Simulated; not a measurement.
# Ti3Ag (P4/mmm): equation of state

Aim: energy against volume of Ti3Ag in PBEsol, for its equilibrium volume and stiffness.

All numbers are computed with an electronic-structure code; they aren't measurements. Logs are shortened: lines on timing, memory, paths and dates and some standing lists are left out, and cuts for length are marked.

### 1 Starting point

The structure is tetragonal, space group P4/mmm (No. 123). The conventional cell has a = 4.187 Å, b = 4.187 Å, c = 3.950 Å, α = 90.00°, β = 90.00°, γ = 90.00°. Around Ag (site symmetry 4/mmm) lie 12 Ti at 2.88 to 2.96 Å. Ti (site symmetry 4/mmm) has 8 Ti at 2.88 Å and 4 Ag at 2.96 Å as nearest neighbours. Around Ti (site symmetry mmm) lie 4 Ag at 2.88 Å and 8 Ti at 2.88 to 2.96 Å.

### 2 Equation of state, PBEsol

Potentials or basis: all-electron LAPW, scalar-relativistic.

This step only gathers the single runs of the series.

What came out:

```yaml
Equilibrium_volume: 16.44 Å³/atom
Bulk_modulus_at_fixed_shape_and_positions: 126 GPa
Pressure_derivative_of_the_bulk_modulus: 4.2
```

Energy against volume, from the lowest point:
| volume (Å³/atom) | energy (meV/atom) |
| --- | --- |
| 16.273 | 0.00 |
| 16.619 | 0.12 |
| 16.966 | 5.65 |
| 17.312 | 16.02 |
| 17.658 | 30.72 |
| 18.004 | 49.32 |
| 18.351 | 71.39 |

Caveat: the cell was scaled at fixed shape and fractional positions, which overstates the stiffness of a crystal with free parameters, most of all of layers and chains.

The PBEsol equation of state behind this (4 atoms in its input) needed 1.9 min (wall time) on 2 threads of Arm Neoverse V2. The host was shared with other jobs. The program was a development build.
